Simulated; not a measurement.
# Ba: single points about a listed cell

How do energy, forces, pressure and gap of Ba change under further strains and shifts, swapped elements, distortions that keep the symmetry? Each case is one self-consistent run.

Program: an electronic-structure code. Level of theory: DFT PBE, scalar-relativistic, plane waves, PAW. These are calculated values, not measurements.

1 further run of the same task is left out (it didn't finish).

## (1) The structure to begin with

Symmetry: P4/mmm, No. 123, tetragonal system. The conventional cell has a = 4.000 Å, b = 4.000 Å, c = 3.606 Å, α = 90.00°, β = 90.00°, γ = 90.00°. Ba (site symmetry 4/mmm) has 6 Ba at 3.61 to 4.00 Å as nearest neighbours.

Coordinates:

```
Ba
1.0
     3.99965    0.00000    0.00000
     0.00000    3.99965    0.00000
     0.00000    0.00000    3.60554
Ba
1
Direct
  0.50000 0.50000 0.50000
```

The structure comes from the Materials Project (structure only).

## (2) A distortion of lower symmetry

Against the listed cell: strain xx, yy, zz, yz, xz, xy = +1.6, +1.5, +7.5, -1.2, +0.0, +0.0 %.

input.yaml

```yaml
crystal:
  lattice:
    - [4.0645643195, 0.0, 0.0]
    - [0.0, 4.058444855, -0.047435849]
    - [0.0, -0.0427616925, 3.8776490283]
  atoms:
    - { symbol: Ba, position: [0.5, 0.5, 0.5] }
basis:
  ecutwfc: 420
kpoints:
  mp_grid: { grid: [10, 10, 10] }
hamiltonian:
  xc: pbe
scf:
  occupations: { method: gaussian, width: 0.1 }
output:
  forces: true
  stress: true
  eigenvalues: true
```

The run is started by

```console
$ dft run input.yaml --threads 1 --pin off --max-ram 1331MiB --backend cpu --events-out ev --progress --plain --runs-dir out
```

Standard output, cut to the lines that bear on the results:

```text
Warning: RAYON_NUM_THREADS=1 ignored (pool sized by the plan → 1); use --threads N
[...]
Pseudopotentials: kind: paw
Pseudopotential: Ba, paw, valence charge 10, recommended cutoff 420 eV (normal), Ba.paw
Functional definition: PBE
[...]
Crystal: 1 atoms, lattice volume = 63.957 Å³
Basis set: ecut = 420 eV, 1267 PW (Γ), exchange–correlation on 60×60×54 points (8 copies of the dense FFT grid, shifted against one another)
Bands: 9, of which v1, the nominal top of the filled ones, is band 5 counted from 1 (4 counted from 0)
Symmetry: 4 space group operations
Space group: P2/m (ITA 10), of the structure as read, at distance tolerance 4.0e-5 Å
k-points: 312 of 1000
[...]
SCF iter   1: F=—  HF=-5949.226327 eV  |F-HF|=—  |Δ(HF+E_count)|=         —  Δρ=1.64e-3  dr2=5.03e-3  ethr=1.77e-3  ⟨swp⟩=7.4  Hψ=27363  notcnv=0
[...]
SCF iter   6: F=-5949.225481 eV  HF=-5949.225481 eV  |F-HF|=4.83e-8  |Δ(HF+E_count)|=   4.91e-7  Δρ=8.94e-6  dr2=7.80e-8  ethr=1.00e-9  ⟨swp⟩=4.6  Hψ=19372  notcnv=0
[...]
SCF converged after 6 iterations
Free energy (F): -5949.225481 eV
[...]
E sigma→0 (E₀):  -5949.223047 eV
Entropy (-TS):   -0.004869 eV (-4.869 meV/atom)
Fermi energy:    5.650240 eV
[...]
--- Forces (eV/Å), atoms counted from 1 ---
  atom   1  Ba     0.00000000     0.00000000     0.00000000
[...]
--- Stress (GPa, compression-positive) ---
       -0.732088       0.000000       0.000000
        0.000000      -0.684993      -0.103665
        0.000000      -0.103665       0.682095
  P = ⅓ Tr σ = -0.2450 GPa (-2.450 kbar)
--- Band table (eV; the first three rows and the last of 312) ---
  k-point 0: bands = ["-23.5429", "-8.4460", "-8.4428", "-8.3292", "3.0916", "5.7084", "5.7263", "10.1471", "10.4432"]
[...]
```

Run time: 24 s. Hardware: 1 thread of an x86-64 CPU, shared host; peak memory 0.48 GiB.

## (3) A run with other settings

Changes to input.yaml since step 2:

```diff
@@ -10,3 +10,3 @@
 kpoints:
-  mp_grid: { grid: [10, 10, 10] }
+  Mp_grid: { grid: [10, 10, 10] }
 hamiltonian:
@@ -15,5 +15,6 @@
   occupations: { method: gaussian, width: 0.1 }
+  max_iter: 80
 output:
   forces: true
+  eigenvalues: true
   stress: true
-  eigenvalues: true
```

The run is started by

```console
$ dft run input.yaml --threads 1 --pin off --max-ram 1331MiB --backend cpu --events-out ev --progress --plain --runs-dir out
```

Standard output:

```text
Error: YAML parse error: error: line 11 column 3: unknown field `Mp_grid`, expected one of mp_grid, list, band_path, initial_grid, further_shifts
  --> <input>:11:3
   |
 9 |   ecutwfc: 420
10 | kpoints:
11 |   Mp_grid: { grid: [10, 10, 10] }
   |   ^ unknown field `Mp_grid`, expected one of mp_grid, list, band_path, initial_grid, further_shifts
12 | hamiltonian:
13 |   xc: pbe
   |
```

Wall time 0.04 s (1 thread, shared host); peak memory 0.05 GiB.

## (4) What went wrong

The program refused the input before any cycle. Its message: «line 11 column 3: unknown field `Mp_grid`, expected one of mp_grid, list, band_path, initial_grid, further_shifts»

Look at the input: kpoints.Mp_grid.grid is [10, 10, 10]; kpoints.mp_grid.grid is missing. A key is misspelt, and the program accepts no key that it doesn't know.

What to do: write the keyword in its listed form.

## (5) A distortion that keeps the symmetry

Against the listed cell: strain xx, yy, zz, yz, xz, xy = +4.4, +4.4, -4.6, +0.0, +0.0, +0.0 %.

Changes to input.yaml since step 2:

```diff
@@ -2,5 +2,5 @@
   lattice:
-    - [4.0645643195, 0.0, 0.0]
-    - [0.0, 4.058444855, -0.047435849]
-    - [0.0, -0.0427616925, 3.8776490283]
+    - [4.174354712, 0.0, 0.0]
+    - [0.0, 4.174354712, 0.0]
+    - [0.0, 0.0, 3.4385304335]
   atoms:
```

The run is started by

```console
$ dft run input.yaml --threads 1 --pin off --max-ram 1331MiB --backend cpu --events-out ev --progress --plain --runs-dir out
```

Standard output, cut to the lines that bear on the results:

```text
Warning: RAYON_NUM_THREADS=1 ignored (pool sized by the plan → 1); use --threads N
[...]
Pseudopotentials: kind: paw
Pseudopotential: Ba, paw, valence charge 10, recommended cutoff 420 eV (normal), Ba.paw
Functional definition: PBE
[...]
Crystal: 1 atoms, lattice volume = 59.917 Å³
Basis set: ecut = 420 eV, 1163 PW (Γ), exchange–correlation on 60×60×48 points (8 copies of the dense FFT grid, shifted against one another)
Bands: 9, of which v1, the nominal top of the filled ones, is band 5 counted from 1 (4 counted from 0)
Symmetry: 16 space group operations
Space group: P4/mmm (ITA 123), of the structure as read, at distance tolerance 3.9e-5 Å
k-points: 126 of 1000
[...]
SCF iter   1: F=—  HF=-5949.063798 eV  |F-HF|=—  |Δ(HF+E_count)|=         —  Δρ=2.09e-3  dr2=5.87e-3  ethr=1.77e-3  ⟨swp⟩=7.6  Hψ=10961  notcnv=0
[...]
SCF iter   6: F=-5949.063618 eV  HF=-5949.063618 eV  |F-HF|=1.54e-8  |Δ(HF+E_count)|=   1.44e-7  Δρ=4.82e-6  dr2=2.35e-8  ethr=1.00e-9  ⟨swp⟩=7.4  Hψ=8327  notcnv=0
[...]
SCF converged after 6 iterations
Free energy (F): -5949.063618 eV
[...]
E sigma→0 (E₀):  -5949.060410 eV
Entropy (-TS):   -0.006415 eV (-6.415 meV/atom)
Fermi energy:    6.041019 eV
[...]
--- Forces (eV/Å), atoms counted from 1 ---
  atom   1  Ba     0.00000000     0.00000000     0.00000000
[...]
--- Stress (GPa, compression-positive) ---
       -1.945658       0.000000       0.000000
        0.000000      -1.945658       0.000000
        0.000000       0.000000       5.433090
  P = ⅓ Tr σ = 0.5139 GPa (5.139 kbar)
--- Band table (eV; the first three rows and the last of 126) ---
  k-point 0: bands = ["-23.0749", "-8.0029", "-8.0029", "-7.2921", "3.6204", "5.9972", "6.0863", "10.2368", "11.4432"]
[...]
```

Run time: 9.4 s. Hardware: 1 thread of an x86-64 CPU, shared host; peak memory 0.38 GiB.

## (6) A distortion that keeps the symmetry

Against the listed cell: strain xx, yy, zz, yz, xz, xy = -0.7, -0.7, -3.7, +0.0, +0.0, +0.0 %.

input.yaml

```yaml
crystal:
  lattice:
    - [3.9732923065, 0.0, 0.0]
    - [0.0, 3.9732923065, 0.0]
    - [0.0, 0.0, 3.473612328]
  atoms:
    - { symbol: Ba, position: [0.5, 0.5, 0.5] }
basis:
  ecutwfc: 420
kpoints:
  mp_grid: { grid: [10, 10, 12] }
hamiltonian:
  xc: pbe
scf:
  occupations: { method: gaussian, width: 0.1 }
output:
  forces: true
  stress: true
  eigenvalues: true
```

The run is started by

```console
$ dft run input.yaml --threads 1 --pin off --max-ram 1331MiB --backend cpu --events-out ev --progress --plain --runs-dir out
```

Standard output, cut to the lines that bear on the results:

```text
Warning: RAYON_NUM_THREADS=1 ignored (pool sized by the plan → 1); use --threads N
[...]
Pseudopotentials: kind: paw
Pseudopotential: Ba, paw, valence charge 10, recommended cutoff 420 eV (normal), Ba.paw
Functional definition: PBE
[...]
Crystal: 1 atoms, lattice volume = 54.838 Å³
Basis set: ecut = 420 eV, 1067 PW (Γ), exchange–correlation on 54×54×48 points (8 copies of the dense FFT grid, shifted against one another)
Bands: 9, of which v1, the nominal top of the filled ones, is band 5 counted from 1 (4 counted from 0)
Symmetry: 16 space group operations
Space group: P4/mmm (ITA 123), of the structure as read, at distance tolerance 3.8e-5 Å
k-points: 147 of 1200
[...]
SCF iter   1: F=—  HF=-5949.133700 eV  |F-HF|=—  |Δ(HF+E_count)|=         —  Δρ=2.45e-3  dr2=7.81e-3  ethr=1.77e-3  ⟨swp⟩=7.4  Hψ=12755  notcnv=0
[...]
SCF iter   6: F=-5949.132994 eV  HF=-5949.132994 eV  |F-HF|=2.70e-8  |Δ(HF+E_count)|=   4.41e-7  Δρ=6.06e-6  dr2=3.46e-8  ethr=1.00e-9  ⟨swp⟩=7.2  Hψ=9656  notcnv=0
[...]
SCF converged after 6 iterations
Free energy (F): -5949.132994 eV
[...]
E sigma→0 (E₀):  -5949.131398 eV
Entropy (-TS):   -0.003192 eV (-3.192 meV/atom)
Fermi energy:    6.800275 eV
[...]
--- Forces (eV/Å), atoms counted from 1 ---
  atom   1  Ba     0.00000000    -0.00000000     0.00000000
[...]
--- Stress (GPa, compression-positive) ---
       -0.824486       0.000000       0.000000
        0.000000      -0.824486       0.000000
        0.000000       0.000000       5.029578
  P = ⅓ Tr σ = 1.1269 GPa (11.269 kbar)
--- Band table (eV; the first three rows and the last of 147) ---
  k-point 0: bands = ["-22.2346", "-7.0597", "-7.0597", "-6.5217", "4.3154", "6.7493", "6.7890", "11.6185", "12.4870"]
[...]
```

It took 9.5 s on 1 thread of an x86-64 CPU, shared host; peak memory 0.38 GiB.

## (7) One element swapped, cell strained: Ba → Mg, first probe

Against the listed cell: Mg takes all sites of Ba, and lengths are scaled by 0.793 as a first guess of the size; strain xx, yy, zz, yz, xz, xy = -1.7, -1.7, +7.3, +0.0, +0.0, +0.0 %.

input.yaml

```yaml
crystal:
  lattice:
    - [3.1189615972, 0.0, 0.0]
    - [0.0, 3.1189615972, 0.0]
    - [0.0, 0.0, 3.0691162317]
  atoms:
    - { symbol: Mg, position: [0.5, 0.5, 0.5] }
basis:
  ecutwfc: 420
kpoints:
  mp_grid: { grid: [6, 6, 6] }
hamiltonian:
  xc: pbe
scf:
  occupations: { method: gaussian, width: 0.1 }
output:
  forces: true
  stress: true
  eigenvalues: true
```

The run is started by

```console
$ dft run input.yaml --threads 1 --pin off --max-ram 1331MiB --backend cpu --events-out ev --progress --plain --runs-dir out
```

Standard output, cut to the lines that bear on the results:

```text
Warning: RAYON_NUM_THREADS=1 ignored (pool sized by the plan → 1); use --threads N
[...]
Pseudopotentials: kind: paw
Pseudopotential: Mg, paw, valence charge 10, recommended cutoff 420 eV (normal), Mg.paw
Functional definition: PBE
[...]
Crystal: 1 atoms, lattice volume = 29.856 Å³
Basis set: ecut = 420 eV, 603 PW (Γ), exchange–correlation on 48×48×48 points (8 copies of the dense FFT grid, shifted against one another)
Bands: 9, of which v1, the nominal top of the filled ones, is band 5 counted from 1 (4 counted from 0)
Symmetry: 16 space group operations
Space group: P4/mmm (ITA 123), of the structure as read, at distance tolerance 3.1e-5 Å
k-points: 40 of 216
[...]
SCF iter   1: F=—  HF=-1923.412113 eV  |F-HF|=—  |Δ(HF+E_count)|=         —  Δρ=1.37e-3  dr2=1.12e-3  ethr=1.77e-3  ⟨swp⟩=5.7  Hψ=2553  notcnv=0
[...]
SCF iter   6: F=-1923.411927 eV  HF=-1923.411927 eV  |F-HF|=1.99e-8  |Δ(HF+E_count)|=   2.46e-7  Δρ=9.40e-6  dr2=9.60e-9  ethr=1.00e-9  ⟨swp⟩=5.4  Hψ=1685  notcnv=0
[...]
SCF converged after 6 iterations
Free energy (F): -1923.411927 eV
[...]
E sigma→0 (E₀):  -1923.408955 eV
Entropy (-TS):   -0.005945 eV (-5.945 meV/atom)
Fermi energy:    3.541092 eV
[...]
--- Forces (eV/Å), atoms counted from 1 ---
  atom   1  Mg     0.00000000    -0.00000000    -0.00000000
[...]
--- Stress (GPa, compression-positive) ---
       -0.691010      -0.000000      -0.000000
       -0.000000      -0.691010      -0.000000
       -0.000000      -0.000000      -1.734910
  P = ⅓ Tr σ = -1.0390 GPa (-10.390 kbar)
--- Band table (eV; the first three rows and the last of 40) ---
  k-point 0: bands = ["-72.6080", "-39.3565", "-39.3565", "-39.3477", "-2.2054", "11.3832", "11.5968", "12.4313", "12.4313"]
[...]
```

Run time: 1.8 s. Hardware: 1 thread of an x86-64 CPU, shared host; peak memory 0.28 GiB.

(Continued in part 2 of 2.)
